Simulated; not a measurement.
# TiH (doublet): PBE, r2SCAN, PBE0, B3LYP, wB97M-V, B2PLYP, RPA-PBE over vertical spin and charge gaps, def2-TZVPP, part 2 of 3

Gaussian basis; def2-TZVPP, all electrons in the functionals, frozen cores in the correlation of double hybrids and RPA. The steps go on from the part before.

### 13 PBE0, charge 1, triplet

in.yaml

```yaml
crystal:
  periodic: [false, false, false]
  atoms:
    - {symbol: Ti, position_ang: [0.000000, 0.000000, 0.000000]}
    - {symbol: H, position_ang: [0.000000, 0.000000, 1.756681]}
basis:
  gaussian: {orbitals: def2-TZVPP}
total_charge: 1
magnetization: {spin_polarized: true, initial_magnetization: 2}
hamiltonian: {xc: {name: PBE0}}
output: {forces: true, orbitals: {seedname: orbitals}}
```

Run with:

```console
$ dft run in.yaml --threads 1 --pin off --events-out ev --progress --plain --max-ram 4096MiB --backend cpu
```

Standard output (excerpt; [...] marks lines left out):

```text
Functional definition: PBE0
  name "PBE0"
  cite "Adamo & Barone, J. Chem. Phys. 110, 6158 (1999) doi:10.1063/1.478522"
  cite "Perdew, Burke & Ernzerhof, Phys. Rev. Lett. 77, 3865 (1996) doi:10.1103/PhysRevLett.77.3865"
  parent pbe
[...]
571 factors; their error is unknown
[...]
mean field -23116.08565486 eV, -849.5004791703 hartree, gradient 7.5e-6 eV, S^2 2.013305; 6 other end points of the search recorded, 0 dependent functions left out
[...]
reference -23116.08568188 eV, -849.5004801634 hartree; 12, 10 occupied and 66, 68 virtual orbitals, 571 factors
Total energy: -23116.08568188 eV, -849.5004801634 hartree
Atom 0 at     0.000000     0.000000     0.000000 Å, force    -0.000000    -0.000000     0.627514 eV/Å
Atom 1 at     0.000000     0.000000     1.756681 Å, force     0.000000     0.000000    -0.627514 eV/Å
Dipole moment:     0.000000     0.000000    -0.725965 e Å
```

It took 7.5 s on 1 thread of AMD EPYC 7R13, shared host.

From the report: ⟨S²⟩ of the determinant 2.013 (pure triplet: 2.00).

From charge 0, doublet: +140.4 kcal/mol.

### 14 B3LYP, charge 0, doublet

in.yaml

```yaml
crystal:
  periodic: [false, false, false]
  atoms:
    - {symbol: Ti, position_ang: [0.000000, 0.000000, 0.000000]}
    - {symbol: H, position_ang: [0.000000, 0.000000, 1.756681]}
basis:
  gaussian: {orbitals: def2-TZVPP}
magnetization: {spin_polarized: true, initial_magnetization: 1}
hamiltonian: {xc: {name: B3LYP}}
```

The command is unchanged.

Standard output (excerpt; [...] marks lines left out):

```text
Functional definition: B3LYP
  name "B3LYP"
  cite "Stephens, Devlin, Chabalowski & Frisch, J. Phys. Chem. 98, 11623 (1994) doi:10.1021/j100096a001"
  cite "Becke, Phys. Rev. A 38, 3098 (1988) doi:10.1103/PhysRevA.38.3098"
  cite "Lee, Yang & Parr, Phys. Rev. B 37, 785 (1988) doi:10.1103/PhysRevB.37.785"
  cite "Vosko, Wilk & Nusair, Can. J. Phys. 58, 1200 (1980) doi:10.1139/p80-159"
[...]
557 factors; their error is unknown
[...]
mean field -23128.37803828 eV, -849.9522159292 hartree, gradient 6.9e-6 eV, S^2 1.641112; 10 other end points of the search recorded, 0 dependent functions left out
reference -23128.37821670 eV, -849.9522224859 hartree; 12, 11 occupied and 66, 67 virtual orbitals, 557 factors
Total energy: -23128.37821670 eV, -849.9522224859 hartree
```

Wall time 34 s (1 thread of AMD EPYC 7R13, shared host).

From the report: ⟨S²⟩ of the determinant 1.641 (pure doublet: 0.75). The determinant is far from a pure spin state, so its energy mixes those of several spin states (harmless only where they are near-degenerate, as at dissociation).

### 15 B3LYP, charge 0, quartet

Changes to in.yaml since step 14:

```diff
@@ -7,3 +7,3 @@
   gaussian: {orbitals: def2-TZVPP}
-magnetization: {spin_polarized: true, initial_magnetization: 1}
+magnetization: {spin_polarized: true, initial_magnetization: 3}
 hamiltonian: {xc: {name: B3LYP}}
```

Same command.

Standard output (excerpt; [...] marks lines left out):

```text
Functional definition: B3LYP
  name "B3LYP"
  cite "Stephens, Devlin, Chabalowski & Frisch, J. Phys. Chem. 98, 11623 (1994) doi:10.1021/j100096a001"
  cite "Becke, Phys. Rev. A 38, 3098 (1988) doi:10.1103/PhysRevA.38.3098"
  cite "Lee, Yang & Parr, Phys. Rev. B 37, 785 (1988) doi:10.1103/PhysRevB.37.785"
  cite "Vosko, Wilk & Nusair, Can. J. Phys. 58, 1200 (1980) doi:10.1139/p80-159"
[...]
557 factors; their error is unknown
[...]
mean field -23128.82481352 eV, -849.9686346162 hartree, gradient 5.2e-6 eV, S^2 3.758466; 8 other end points of the search recorded, 0 dependent functions left out
reference -23128.82499517 eV, -849.9686412919 hartree; 13, 10 occupied and 65, 68 virtual orbitals, 557 factors
Total energy: -23128.82499517 eV, -849.9686412919 hartree
```

It took 8.5 s on 1 thread of AMD EPYC 7R13, shared host.

From the report: ⟨S²⟩ of the determinant 3.758 (pure quartet: 3.75).

From charge 0, doublet: -10.3 kcal/mol.

### 16 B3LYP, charge 1, singlet

Changes to in.yaml since step 15:

```diff
@@ -7,3 +7,4 @@
   gaussian: {orbitals: def2-TZVPP}
-magnetization: {spin_polarized: true, initial_magnetization: 3}
+total_charge: 1
+magnetization: {spin_polarized: true, initial_magnetization: 0}
 hamiltonian: {xc: {name: B3LYP}}
```

The command is unchanged.

Standard output (excerpt; [...] marks lines left out):

```text
Functional definition: B3LYP
  name "B3LYP"
  cite "Stephens, Devlin, Chabalowski & Frisch, J. Phys. Chem. 98, 11623 (1994) doi:10.1021/j100096a001"
  cite "Becke, Phys. Rev. A 38, 3098 (1988) doi:10.1103/PhysRevA.38.3098"
  cite "Lee, Yang & Parr, Phys. Rev. B 37, 785 (1988) doi:10.1103/PhysRevB.37.785"
  cite "Vosko, Wilk & Nusair, Can. J. Phys. 58, 1200 (1980) doi:10.1139/p80-159"
[...]
557 factors; their error is unknown
[...]
mean field -23121.59090214 eV, -849.7027932763 hartree, gradient 2.1e-6 eV, S^2 1.001279; 12 other end points of the search recorded, 0 dependent functions left out
reference -23121.59109241 eV, -849.7028002689 hartree; 11, 11 occupied and 67, 67 virtual orbitals, 557 factors
Total energy: -23121.59109241 eV, -849.7028002689 hartree
```

It took 24 s on 1 thread of AMD EPYC 7R13, shared host.

From the report: ⟨S²⟩ of the determinant 1.001 (pure singlet: 0.00). The determinant is far from a pure spin state, so its energy mixes those of several spin states (harmless only where they are near-degenerate, as at dissociation).

From charge 0, doublet: +156.5 kcal/mol.

### 17 B3LYP, charge 1, triplet

Changes to in.yaml since step 16:

```diff
@@ -8,3 +8,3 @@
 total_charge: 1
-magnetization: {spin_polarized: true, initial_magnetization: 0}
+magnetization: {spin_polarized: true, initial_magnetization: 2}
 hamiltonian: {xc: {name: B3LYP}}
```

Same command.

Standard output (excerpt; [...] marks lines left out):

```text
Functional definition: B3LYP
  name "B3LYP"
  cite "Stephens, Devlin, Chabalowski & Frisch, J. Phys. Chem. 98, 11623 (1994) doi:10.1021/j100096a001"
  cite "Becke, Phys. Rev. A 38, 3098 (1988) doi:10.1103/PhysRevA.38.3098"
  cite "Lee, Yang & Parr, Phys. Rev. B 37, 785 (1988) doi:10.1103/PhysRevB.37.785"
  cite "Vosko, Wilk & Nusair, Can. J. Phys. 58, 1200 (1980) doi:10.1139/p80-159"
[...]
557 factors; their error is unknown
[...]
mean field -23122.06221887 eV, -849.7201138469 hartree, gradient 6.5e-6 eV, S^2 2.010647; 8 other end points of the search recorded, 0 dependent functions left out
reference -23122.06240723 eV, -849.7201207690 hartree; 12, 10 occupied and 66, 68 virtual orbitals, 557 factors
Total energy: -23122.06240723 eV, -849.7201207690 hartree
```

Wall time 9.5 s (1 thread of AMD EPYC 7R13, shared host).

From the report: ⟨S²⟩ of the determinant 2.011 (pure triplet: 2.00).

From charge 0, doublet: +145.6 kcal/mol.

### 18 wB97M-V, charge 0, doublet

in.yaml

```yaml
crystal:
  periodic: [false, false, false]
  atoms:
    - {symbol: Ti, position_ang: [0.000000, 0.000000, 0.000000]}
    - {symbol: H, position_ang: [0.000000, 0.000000, 1.756681]}
basis:
  gaussian: {orbitals: def2-TZVPP}
magnetization: {spin_polarized: true, initial_magnetization: 1}
hamiltonian: {xc: {name: wB97M-V}}
output: {orbitals: {seedname: orbitals}}
```

Same command.

Standard output (excerpt; [...] marks lines left out):

```text
Functional definition: wB97M-V
  name "wB97M-V"
  cite "Mardirossian & Head-Gordon, J. Chem. Phys. 144, 214110 (2016) doi:10.1063/1.4952647"
  cite "Becke, J. Chem. Phys. 107, 8554 (1997) doi:10.1063/1.475007"
  cite "Vydrov & Van Voorhis, J. Chem. Phys. 133, 244103 (2010) doi:10.1063/1.3521275"
  # Of w^i u^j: cxij and so on, Table III.
[...]
  gx(w, u) = 1 - cx + cx01*u + cx10*w
[...]
      + integral(e_c_pw_mod_opposite_spin*gos(b97_w_opposite, b97_u_opposite)) + vv10(b, c)
523 factors; their error is unknown
101 factors; integrals over basis functions are off by at most 1.7e-4 eV
[...]
mean field -23126.08520521 eV, -849.8679558680 hartree, gradient 2.5e-6 eV, S^2 1.752855; 17 other end points of the search recorded, 0 dependent functions left out
reference -23126.08524493 eV, -849.8679573275 hartree; 12, 11 occupied and 66, 67 virtual orbitals, 523 factors
Total energy: -23126.08524493 eV, -849.8679573275 hartree
```

It took 2.5 min on 1 thread of AMD EPYC 7R13, shared host; peak memory 0.31 GiB.

From the report: ⟨S²⟩ of the determinant 1.753 (pure doublet: 0.75). The determinant is far from a pure spin state, so its energy mixes those of several spin states (harmless only where they are near-degenerate, as at dissociation).

### 19 wB97M-V, charge 0, quartet

in.yaml

```yaml
crystal:
  periodic: [false, false, false]
  atoms:
    - {symbol: Ti, position_ang: [0.000000, 0.000000, 0.000000]}
    - {symbol: H, position_ang: [0.000000, 0.000000, 1.756681]}
basis:
  gaussian: {orbitals: def2-TZVPP}
magnetization: {spin_polarized: true, initial_magnetization: 3}
hamiltonian: {xc: {name: wB97M-V}}
output: {forces: true, orbitals: {seedname: orbitals}}
```

Launched as before.

Standard output:

```text
Functional definition: wB97M-V
  name "wB97M-V"
  cite "Mardirossian & Head-Gordon, J. Chem. Phys. 144, 214110 (2016) doi:10.1063/1.4952647"
  cite "Becke, J. Chem. Phys. 107, 8554 (1997) doi:10.1063/1.475007"
  cite "Vydrov & Van Voorhis, J. Chem. Phys. 133, 244103 (2010) doi:10.1063/1.3521275"
  # Of w^i u^j: cxij and so on, Table III.
  parameter omega = 0.3/bohr
  parameter cx = 0.15
  parameter cx01 = 1.007
  parameter cx10 = 0.259
  parameter css00 = 0.443
  parameter css04 = -1.437
  parameter css10 = -4.535
  parameter css20 = -3.390
  parameter css43 = 4.278
  parameter cos00 = 1.000
  parameter cos10 = 1.358
  parameter cos20 = 2.924
  parameter cos21 = -8.812
  parameter cos60 = -1.390
  parameter cos61 = 9.142
  parameter b = 6.0
  parameter c = 0.01
  gx(w, u) = 1 - cx + cx01*u + cx10*w
  gss(w, u) = css00 + css04*u^4 + css10*w + css20*w^2 + css43*w^4*u^3
  gos(w, u) = cos00 + cos10*w + (cos20 + cos21*u)*w^2 + (cos60 + cos61*u)*w^6
  exchange = spin_sum(e_x_unif_sr(omega)*gx(b97_w, b97_u_x)) + cx*exact_x_sr(omega) + exact_x_lr(omega)
  correlation = spin_sum(e_c_pw_mod_same_spin*gss(b97_w, b97_u_same))
      + integral(e_c_pw_mod_opposite_spin*gos(b97_w_opposite, b97_u_opposite)) + vv10(b, c)
523 factors; their error is unknown
101 factors; integrals over basis functions are off by at most 1.7e-4 eV
mean field evaluation 1: about -23124.6927 eV, gradient 1.7e1 eV
mean field evaluation 2: about -23125.4250 eV, gradient 1.2e1 eV
mean field evaluation 4: about -23125.9006 eV, gradient 8.3e-1 eV
mean field evaluation 8: about -23125.9391 eV, gradient 1.2e-1 eV
mean field evaluation 16: about -23126.0161 eV, gradient 1.5e-3 eV
mean field evaluation 32: about -23126.3508 eV, gradient 1.3e0 eV
mean field evaluation 64: about -23126.0831 eV, gradient 6.5e-1 eV
mean field -23126.44564419 eV, -849.8812017560 hartree, gradient 1.0e-5 eV, S^2 3.759548; 10 other end points of the search recorded, 0 dependent functions left out
the calculation of the forces begins
reference -23126.44568393 eV, -849.8812032166 hartree; 13, 10 occupied and 65, 68 virtual orbitals, 523 factors
Total energy: -23126.44568393 eV, -849.8812032166 hartree
Atom 0 at     0.000000     0.000000     0.000000 Å, force    -0.000000    -0.000000    -0.037318 eV/Å
Atom 1 at     0.000000     0.000000     1.756681 Å, force     0.000000     0.000000     0.037318 eV/Å
Dipole moment:     0.000001     0.000001    -0.595355 e Å
```

It took 49 s on 1 thread of AMD EPYC 7R13, shared host; peak memory 0.3 GiB.

From the report: ⟨S²⟩ of the determinant 3.760 (pure quartet: 3.75).

From charge 0, doublet: -8.3 kcal/mol.

### 20 wB97M-V, charge 1, singlet

in.yaml

```yaml
crystal:
  periodic: [false, false, false]
  atoms:
    - {symbol: Ti, position_ang: [0.000000, 0.000000, 0.000000]}
    - {symbol: H, position_ang: [0.000000, 0.000000, 1.756681]}
basis:
  gaussian: {orbitals: def2-TZVPP}
total_charge: 1
magnetization: {spin_polarized: true, initial_magnetization: 0}
hamiltonian: {xc: {name: wB97M-V}}
output: {orbitals: {seedname: orbitals}}
```

Same command.

Standard output (excerpt; [...] marks lines left out):

```text
Functional definition: wB97M-V
  name "wB97M-V"
  cite "Mardirossian & Head-Gordon, J. Chem. Phys. 144, 214110 (2016) doi:10.1063/1.4952647"
  cite "Becke, J. Chem. Phys. 107, 8554 (1997) doi:10.1063/1.475007"
  cite "Vydrov & Van Voorhis, J. Chem. Phys. 133, 244103 (2010) doi:10.1063/1.3521275"
  # Of w^i u^j: cxij and so on, Table III.
[...]
  gx(w, u) = 1 - cx + cx01*u + cx10*w
[...]
      + integral(e_c_pw_mod_opposite_spin*gos(b97_w_opposite, b97_u_opposite)) + vv10(b, c)
523 factors; their error is unknown
101 factors; integrals over basis functions are off by at most 1.7e-4 eV
[...]
mean field -23119.49902781 eV, -849.6259183127 hartree, gradient 8.5e-6 eV, S^2 1.000723; 10 other end points of the search recorded, 0 dependent functions left out
reference -23119.49906964 eV, -849.6259198499 hartree; 11, 11 occupied and 67, 67 virtual orbitals, 523 factors
Total energy: -23119.49906964 eV, -849.6259198499 hartree
```

Wall time 72 s (1 thread of AMD EPYC 7R13, shared host); peak memory 0.3 GiB.

From the report: ⟨S²⟩ of the determinant 1.001 (pure singlet: 0.00). The determinant is far from a pure spin state, so its energy mixes those of several spin states (harmless only where they are near-degenerate, as at dissociation).

From charge 0, doublet: +151.9 kcal/mol.

### 21 wB97M-V, charge 1, triplet

Changes to in.yaml since step 20:

```diff
@@ -8,4 +8,4 @@
 total_charge: 1
-magnetization: {spin_polarized: true, initial_magnetization: 0}
+magnetization: {spin_polarized: true, initial_magnetization: 2}
 hamiltonian: {xc: {name: wB97M-V}}
-output: {orbitals: {seedname: orbitals}}
+output: {forces: true, orbitals: {seedname: orbitals}}
```

The command is unchanged.

Standard output:

```text
Functional definition: wB97M-V
  name "wB97M-V"
  cite "Mardirossian & Head-Gordon, J. Chem. Phys. 144, 214110 (2016) doi:10.1063/1.4952647"
  cite "Becke, J. Chem. Phys. 107, 8554 (1997) doi:10.1063/1.475007"
  cite "Vydrov & Van Voorhis, J. Chem. Phys. 133, 244103 (2010) doi:10.1063/1.3521275"
  # Of w^i u^j: cxij and so on, Table III.
  parameter omega = 0.3/bohr
  parameter cx = 0.15
  parameter cx01 = 1.007
  parameter cx10 = 0.259
  parameter css00 = 0.443
  parameter css04 = -1.437
  parameter css10 = -4.535
  parameter css20 = -3.390
  parameter css43 = 4.278
  parameter cos00 = 1.000
  parameter cos10 = 1.358
  parameter cos20 = 2.924
  parameter cos21 = -8.812
  parameter cos60 = -1.390
  parameter cos61 = 9.142
  parameter b = 6.0
  parameter c = 0.01
  gx(w, u) = 1 - cx + cx01*u + cx10*w
  gss(w, u) = css00 + css04*u^4 + css10*w + css20*w^2 + css43*w^4*u^3
  gos(w, u) = cos00 + cos10*w + (cos20 + cos21*u)*w^2 + (cos60 + cos61*u)*w^6
  exchange = spin_sum(e_x_unif_sr(omega)*gx(b97_w, b97_u_x)) + cx*exact_x_sr(omega) + exact_x_lr(omega)
  correlation = spin_sum(e_c_pw_mod_same_spin*gss(b97_w, b97_u_same))
      + integral(e_c_pw_mod_opposite_spin*gos(b97_w_opposite, b97_u_opposite)) + vv10(b, c)
523 factors; their error is unknown
101 factors; integrals over basis functions are off by at most 1.7e-4 eV
mean field evaluation 1: about -23117.1486 eV, gradient 2.2e1 eV
mean field evaluation 2: about -23118.1675 eV, gradient 1.3e1 eV
mean field evaluation 4: about -23118.7600 eV, gradient 1.2e0 eV
mean field evaluation 8: about -23118.6459 eV, gradient 7.8e-1 eV
mean field evaluation 16: about -23119.9097 eV, gradient 1.6e-5 eV
mean field evaluation 32: about -23119.9857 eV, gradient 6.0e-5 eV
mean field evaluation 64: about -23119.9755 eV, gradient 1.6e0 eV
mean field -23119.98568709 eV, -849.6438027114 hartree, gradient 8.2e-6 eV, S^2 2.012837; 8 other end points of the search recorded, 0 dependent functions left out
the calculation of the forces begins
reference -23119.98572800 eV, -849.6438042146 hartree; 12, 10 occupied and 66, 68 virtual orbitals, 523 factors
Total energy: -23119.98572800 eV, -849.6438042146 hartree
Atom 0 at     0.000000     0.000000     0.000000 Å, force     0.000000    -0.000000     0.668469 eV/Å
Atom 1 at     0.000000     0.000000     1.756681 Å, force    -0.000000     0.000000    -0.668469 eV/Å
Dipole moment:     0.000001     0.000000    -0.767770 e Å
```

Run time: 34 s. Hardware: 1 thread of AMD EPYC 7R13, shared host; peak memory 0.3 GiB.

From the report: ⟨S²⟩ of the determinant 2.013 (pure triplet: 2.00).

From charge 0, doublet: +140.7 kcal/mol.

(Part 2 of 3 ends here.)
